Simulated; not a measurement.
# BH6NOSi: one molecule under many settings

How do the results and run time of BH6NOSi respond when the settings are drawn wide?

The runs use an electronic-structure code, Gaussian basis; the settings change from run to run.

### 1 The geometry

The structure was relaxed beforehand with PBE0-D4 in a triple-zeta def2 set.

SMILES `BN[SiH2]O`, 10 atoms, charge 0, spin multiplicity 1.

Atoms are counted from 1 here; the program's logs count them from 0.

Bond lengths: B1–N2 1.400 Å, B1–H5 1.198 Å, B1–H6 1.198 Å, N2–Si3 1.740 Å, N2–H7 1.012 Å, Si3–O4 1.642 Å, Si3–H8 1.479 Å, Si3–H9 1.481 Å, O4–H10 0.958 Å. Angles: N2–B1–H5 118.8°, N2–B1–H6 119.9°, H5–B1–H6 121.3°, B1–N2–Si3 126.5°, B1–N2–H7 116.8°, Si3–N2–H7 116.7°, N2–Si3–O4 112.8°, N2–Si3–H8 109.7°, N2–Si3–H9 105.6°, O4–Si3–H8 103.9°, O4–Si3–H9 112.1°, H8–Si3–H9 112.9°, Si3–O4–H10 117.8°.

### 2 r2SCAN50/def2-TZVPP

Set apart from the defaults: atoms shaken by 0.15 Å, density fitting with def2-universal-jkfit, a point charge of 0.50 e beside it, D4 dispersion.

Input file in.yaml:

```yaml
crystal:
  periodic: [false, false, false]
  atoms:
    - {symbol: B, position_ang: [-0.207903, 1.564014, 0.143123]}
    - {symbol: N, position_ang: [0.095131, 0.540288, 0.518853]}
    - {symbol: Si, position_ang: [-0.382522, -1.205324, -0.137470]}
    - {symbol: O, position_ang: [1.084721, -2.035023, -0.360829]}
    - {symbol: H, position_ang: [-0.417801, 1.737059, -1.021278]}
    - {symbol: H, position_ang: [0.174677, 2.680388, 0.781944]}
    - {symbol: H, position_ang: [0.063622, 0.583423, 1.806230]}
    - {symbol: H, position_ang: [-1.335513, -2.046596, 0.567740]}
    - {symbol: H, position_ang: [-0.701212, -0.741301, -1.446120]}
    - {symbol: H, position_ang: [1.832020, -1.721146, -0.592535]}
basis:
  gaussian: {orbitals: def2-TZVPP, fitting: {mean_field: def2-universal-jkfit}, point_charges: [{charge: 0.50, position_ang: [4.705, 0.521, -0.676]}]}
hamiltonian: {xc: {name: r2SCAN50}, dispersion: d4}
output: {forces: true}
```

Command:

```sh
dft run in.yaml --threads 2 --pin off --events-out ev --progress --plain --max-ram 4352MiB
```

What it wrote (excerpt; [...] marks lines left out):

```text
Functional definition: r2SCAN50
  name "r2SCAN50"
  cite "Bursch, Neugebauer, Ehlert & Grimme, J. Chem. Phys. 156, 134105 (2022) doi:10.1063/5.0086040"
  cite "Furness, Kaplan, Ning, Perdew & Sun, J. Phys. Chem. Lett. 11, 8208 (2020) doi:10.1021/acs.jpclett.0c02405"
  cite "Furness, Kaplan, Ning, Perdew & Sun, J. Phys. Chem. Lett. 11, 9248 (2020) doi:10.1021/acs.jpclett.0c03077"
  parent r2scan
[...]
465 factors; integrals over basis functions are off by at most 1.1e0 eV
[...]
mean field -12184.17888705 eV, -447.7603153660 hartree, gradient 8.3e-5 eV, S^2 0.000000; 0 other end points of the search recorded, 0 dependent functions left out
[...]
reference -12184.17889521 eV, -447.7603156659 hartree; 20, 20 occupied and 199, 199 virtual orbitals, 465 factors
Total energy: -12184.23429762 eV, -447.7623516669 hartree
Atom 0 at    -0.207903     1.564014     0.143123 Å, force    -3.333988    22.646930    -7.874437 eV/Å
Atom 1 at     0.095131     0.540288     0.518853 Å, force     3.260309   -23.243281    14.025544 eV/Å
Atom 2 at    -0.382522    -1.205324    -0.137470 Å, force     4.306995     1.985133    -0.506896 eV/Å
Atom 3 at     1.084721    -2.035023    -0.360829 Å, force    -9.590848    -2.791086     3.340754 eV/Å
Atom 4 at    -0.417801     1.737059    -1.021278 Å, force    -0.531038     0.088749    -0.164572 eV/Å
Atom 5 at     0.174677     2.680388     0.781944 Å, force    -1.249268    -1.611087    -0.817687 eV/Å
Atom 6 at     0.063622     0.583423     1.806230 Å, force     0.789886    -0.687302    -5.279473 eV/Å
Atom 7 at    -1.335513    -2.046596     0.567740 Å, force     0.093426     0.150492     0.361237 eV/Å
Atom 8 at    -0.701212    -0.741301    -1.446120 Å, force    -0.865844    -0.015944    -0.748639 eV/Å
Atom 9 at     1.832020    -1.721146    -0.592535 Å, force     7.112378     3.420169    -2.342202 eV/Å
Dipole moment:    -0.236850    -0.478539     0.280193 e Å
```

Wall time 4.2 s (2 threads of Arm Neoverse V2, shared host); peak memory 0.29 GiB.

Largest force 27.342 eV/Å, dipole 2.90 D.

### 3 PBE0/6-31G

Options: D3(BJ) with three-body dispersion.

Input file in.yaml:

```yaml
crystal:
  periodic: [false, false, false]
  atoms:
    - {symbol: B, position_ang: [-0.176364, 1.733788, 0.070324]}
    - {symbol: N, position_ang: [-0.073891, 0.466163, 0.655923]}
    - {symbol: Si, position_ang: [-0.285050, -1.064414, -0.144897]}
    - {symbol: O, position_ang: [1.112112, -1.920364, -0.258079]}
    - {symbol: H, position_ang: [-0.429192, 1.811769, -1.098167]}
    - {symbol: H, position_ang: [-0.008079, 2.714632, 0.736930]}
    - {symbol: H, position_ang: [0.146844, 0.436731, 1.642625]}
    - {symbol: H, position_ang: [-1.169194, -1.931715, 0.664386]}
    - {symbol: H, position_ang: [-0.852957, -0.744276, -1.475059]}
    - {symbol: H, position_ang: [1.819072, -1.553615, -0.791187]}
basis:
  gaussian: {orbitals: 6-31G}
hamiltonian: {xc: {name: PBE0}, dispersion: d3bjatm}
output: {forces: true}
```

The command is unchanged.

What it wrote (excerpt; [...] marks lines left out):

```text
Functional definition: PBE0
  name "PBE0"
  cite "Adamo & Barone, J. Chem. Phys. 110, 6158 (1999) doi:10.1063/1.478522"
  cite "Perdew, Burke & Ernzerhof, Phys. Rev. Lett. 77, 3865 (1996) doi:10.1103/PhysRevLett.77.3865"
  parent pbe
[...]
665 factors; integrals over basis functions are off by at most 2.5e-4 eV
[...]
mean field -12179.39552164 eV, -447.5845299293 hartree, gradient 2.3e-5 eV, S^2 0.000000; 0 other end points of the search recorded, 0 dependent functions left out
[...]
reference -12179.39554784 eV, -447.5845308922 hartree; 20, 20 occupied and 32, 32 virtual orbitals, 665 factors
Total energy: -12179.55187385 eV, -447.5902757671 hartree
Atom 0 at    -0.176364     1.733788     0.070324 Å, force    -0.033925     0.328329    -0.183888 eV/Å
Atom 1 at    -0.073891     0.466163     0.655923 Å, force     0.192195     0.908688     0.725230 eV/Å
Atom 2 at    -0.285050    -1.064414    -0.144897 Å, force    -2.489082     0.082835    -0.120550 eV/Å
Atom 3 at     1.112112    -1.920364    -0.258079 Å, force     1.888700    -1.136648    -0.166140 eV/Å
Atom 4 at    -0.429192     1.811769    -1.098167 Å, force    -0.006470     0.032415    -0.022743 eV/Å
Atom 5 at    -0.008079     2.714632     0.736930 Å, force    -0.006745     0.008784    -0.020043 eV/Å
Atom 6 at     0.146844     0.436731     1.642625 Å, force     0.020283     0.000661     0.164184 eV/Å
Atom 7 at    -1.169194    -1.931715     0.664386 Å, force    -0.171267    -0.166390     0.156835 eV/Å
Atom 8 at    -0.852957    -0.744276    -1.475059 Å, force    -0.135624     0.131009    -0.307582 eV/Å
Atom 9 at     1.819072    -1.553615    -0.791187 Å, force     0.741935    -0.189684    -0.225303 eV/Å
Dipole moment:     0.106591     0.075445     0.003784 e Å
```

It took 1.1 s on 2 threads of Arm Neoverse V2, shared host.

Largest force 2.493 eV/Å, dipole 0.63 D.

### 4 HSE06/def2-SVP

Options: density fitting with def2-universal-jkfit, high accuracy.

in.yaml, as its differences from that of step 3:

```diff
@@ -14,4 +14,5 @@
 basis:
-  gaussian: {orbitals: 6-31G}
-hamiltonian: {xc: {name: PBE0}, dispersion: d3bjatm}
+  gaussian: {orbitals: def2-SVP, fitting: {mean_field: def2-universal-jkfit}}
+hamiltonian: {xc: {name: HSE06}}
+accuracy: high
 output: {forces: true}
```

The command is unchanged.

What it wrote (excerpt; [...] marks lines left out):

```text
Functional definition: HSE06
  name "HSE06"
  cite "Heyd, Scuseria & Ernzerhof, J. Chem. Phys. 118, 8207 (2003) doi:10.1063/1.1564060"
  cite "Krukau, Vydrov, Izmaylov & Scuseria, J. Chem. Phys. 125, 224106 (2006) doi:10.1063/1.2404663"
  cite "Heyd & Scuseria, J. Chem. Phys. 120, 7274 (2004) doi:10.1063/1.1668634"
  cite "Ernzerhof & Perdew, J. Chem. Phys. 109, 3313 (1998) doi:10.1063/1.476928"
  cite "Perdew, Burke & Ernzerhof, Phys. Rev. Lett. 77, 3865 (1996) doi:10.1103/PhysRevLett.77.3865"
  parent pbe
[...]
  # The whole range is PBE's own exchange, as in plane waves. The composition of these papers is wPBEh.
[...]
465 factors; integrals over basis functions are off by at most 3.3e-1 eV
465 factors; integrals over basis functions are off by at most 2.3e-10 eV
[...]
Atom 0 at    -0.176364     1.733788     0.070324 Å, force     0.009991    -0.111278     0.071591 eV/Å
Atom 1 at    -0.073891     0.466163     0.655923 Å, force     0.003739     0.230335     0.011059 eV/Å
Atom 2 at    -0.285050    -1.064414    -0.144897 Å, force    -0.443488    -0.066647    -0.131527 eV/Å
Atom 3 at     1.112112    -1.920364    -0.258079 Å, force     0.436428    -0.382987     0.061225 eV/Å
Atom 4 at    -0.429192     1.811769    -1.098167 Å, force    -0.065891     0.046288    -0.302216 eV/Å
Atom 5 at    -0.008079     2.714632     0.736930 Å, force     0.043825     0.252619     0.163137 eV/Å
Atom 6 at     0.146844     0.436731     1.642625 Å, force     0.058092     0.006260     0.275774 eV/Å
Atom 7 at    -1.169194    -1.931715     0.664386 Å, force    -0.091771    -0.059098     0.072294 eV/Å
Atom 8 at    -0.852957    -0.744276    -1.475059 Å, force    -0.080094     0.031184    -0.125735 eV/Å
Atom 9 at     1.819072    -1.553615    -0.791187 Å, force     0.129168     0.053324    -0.095602 eV/Å
Dipole moment:     0.190109    -0.032252     0.055705 e Å
```

Wall time 2.5 s (2 threads of Arm Neoverse V2, shared host).

Largest force 0.584 eV/Å, dipole 0.96 D.

### 5 r2SCAN50/aug-cc-pVTZ

Options: charge -1, multiplicity 2, atoms shaken by 0.03 Å, density fitting with def2-universal-jkfit, D4 dispersion, the search for lower states set to off.

Input file in.yaml:

```yaml
crystal:
  periodic: [false, false, false]
  atoms:
    - {symbol: B, position_ang: [-0.153049, 1.760396, 0.085909]}
    - {symbol: N, position_ang: [-0.088275, 0.450217, 0.691168]}
    - {symbol: Si, position_ang: [-0.275442, -0.999429, -0.104609]}
    - {symbol: O, position_ang: [1.115038, -1.910687, -0.294654]}
    - {symbol: H, position_ang: [-0.439406, 1.781157, -1.049742]}
    - {symbol: H, position_ang: [-0.040268, 2.744134, 0.718305]}
    - {symbol: H, position_ang: [0.164628, 0.436790, 1.624422]}
    - {symbol: H, position_ang: [-1.165761, -1.938425, 0.707854]}
    - {symbol: H, position_ang: [-0.887805, -0.795353, -1.431988]}
    - {symbol: H, position_ang: [1.830884, -1.586097, -0.766462]}
basis:
  gaussian: {orbitals: aug-cc-pVTZ, fitting: {mean_field: def2-universal-jkfit}}
total_charge: -1
magnetization: {spin_polarized: true, initial_magnetization: 1}
hamiltonian: {xc: {name: r2SCAN50}, dispersion: d4}
scf: {lower_state_search: off}
```

Same command.

What it wrote (excerpt; [...] marks lines left out):

```text
Functional definition: r2SCAN50
  name "r2SCAN50"
  cite "Bursch, Neugebauer, Ehlert & Grimme, J. Chem. Phys. 156, 134105 (2022) doi:10.1063/5.0086040"
  cite "Furness, Kaplan, Ning, Perdew & Sun, J. Phys. Chem. Lett. 11, 8208 (2020) doi:10.1021/acs.jpclett.0c02405"
  cite "Furness, Kaplan, Ning, Perdew & Sun, J. Phys. Chem. Lett. 11, 9248 (2020) doi:10.1021/acs.jpclett.0c03077"
  parent r2scan
[...]
465 factors; integrals over basis functions are off by at most 1.1e0 eV
[...]
mean field -12188.65354575 eV, -447.9247560403 hartree, gradient 6.3e-6 eV, S^2 0.750107; 0 other end points of the search recorded, 0 dependent functions left out
reference -12188.65357324 eV, -447.9247570505 hartree; 21, 20 occupied and 305, 306 virtual orbitals, 465 factors
Total energy: -12188.72044218 eV, -447.9272144385 hartree
Checks for a lower state left out: stability, starts, cluster_reference, orbital_swaps, neighbouring_geometries, increment
```

Wall time 24 s (2 threads of Arm Neoverse V2, shared host); peak memory 0.64 GiB.

⟨S²⟩ 0.750.

### 6 wPBEh/def2-TZVP

This run has atoms shaken by 0.08 Å.

Input file in.yaml:

```yaml
crystal:
  periodic: [false, false, false]
  atoms:
    - {symbol: B, position_ang: [0.033807, 1.774142, 0.133243]}
    - {symbol: N, position_ang: [-0.174173, 0.532131, 0.714405]}
    - {symbol: Si, position_ang: [-0.398830, -1.022095, -0.054373]}
    - {symbol: O, position_ang: [1.136973, -1.984771, -0.376557]}
    - {symbol: H, position_ang: [-0.412898, 1.954175, -1.097861]}
    - {symbol: H, position_ang: [0.049225, 2.962156, 0.824653]}
    - {symbol: H, position_ang: [0.184008, 0.291169, 1.616609]}
    - {symbol: H, position_ang: [-1.313467, -1.824163, 0.770997]}
    - {symbol: H, position_ang: [-0.908338, -0.644900, -1.504636]}
    - {symbol: H, position_ang: [1.938880, -1.614850, -0.690211]}
basis:
  gaussian: {orbitals: def2-TZVP}
hamiltonian: {xc: {name: wPBEh}}
output: {forces: true}
```

Launched as before.

What it wrote (excerpt; [...] marks lines left out):

```text
Functional definition: wPBEh
  name "wPBEh"
  cite "Heyd, Scuseria & Ernzerhof, J. Chem. Phys. 118, 8207 (2003) doi:10.1063/1.1564060"
  cite "Krukau, Vydrov, Izmaylov & Scuseria, J. Chem. Phys. 125, 224106 (2006) doi:10.1063/1.2404663"
  cite "Heyd & Scuseria, J. Chem. Phys. 120, 7274 (2004) doi:10.1063/1.1668634"
  cite "Ernzerhof & Perdew, J. Chem. Phys. 109, 3313 (1998) doi:10.1063/1.476928"
  cite "Perdew, Burke & Ernzerhof, Phys. Rev. Lett. 77, 3865 (1996) doi:10.1103/PhysRevLett.77.3865"
  parent pbe
[...]
1007 factors; their error is unknown
83 factors; integrals over basis functions are off by at most 5.4e-7 eV
[...]
mean field -12184.41507233 eV, -447.7689950149 hartree, gradient 1.7e-5 eV, S^2 0.000000; 0 other end points of the search recorded, 0 dependent functions left out
[...]
Atom 0 at     0.033807     1.774142     0.133243 Å, force    -2.572001     3.339013    -0.804437 eV/Å
Atom 1 at    -0.174173     0.532131     0.714405 Å, force     1.010336    -1.496908    -0.257175 eV/Å
Atom 2 at    -0.398830    -1.022095    -0.054373 Å, force     2.611450    -0.473927    -3.478999 eV/Å
Atom 3 at     1.136973    -1.984771    -0.376557 Å, force    -4.151987     0.735084     1.688080 eV/Å
Atom 4 at    -0.412898     1.954175    -1.097861 Å, force     1.191122    -0.524393     1.732442 eV/Å
Atom 5 at     0.049225     2.962156     0.824653 Å, force     0.709345    -2.497294    -1.052663 eV/Å
Atom 6 at     0.184008     0.291169     1.616609 Å, force     0.039242     0.771338     1.065802 eV/Å
Atom 7 at    -1.313467    -1.824163     0.770997 Å, force     0.240624    -0.255389     0.059154 eV/Å
Atom 8 at    -0.908338    -0.644900    -1.504636 Å, force     0.211566    -0.531846     1.471280 eV/Å
Atom 9 at     1.938880    -1.614850    -0.690211 Å, force     0.710304     0.934323    -0.423484 eV/Å
Dipole moment:     0.121139    -0.048684     0.234100 e Å
```

It took 2.9 s on 2 threads of Arm Neoverse V2, shared host; peak memory 0.34 GiB.

Largest force 4.542 eV/Å, dipole 1.29 D.

(Continued in part 2 of 2.)
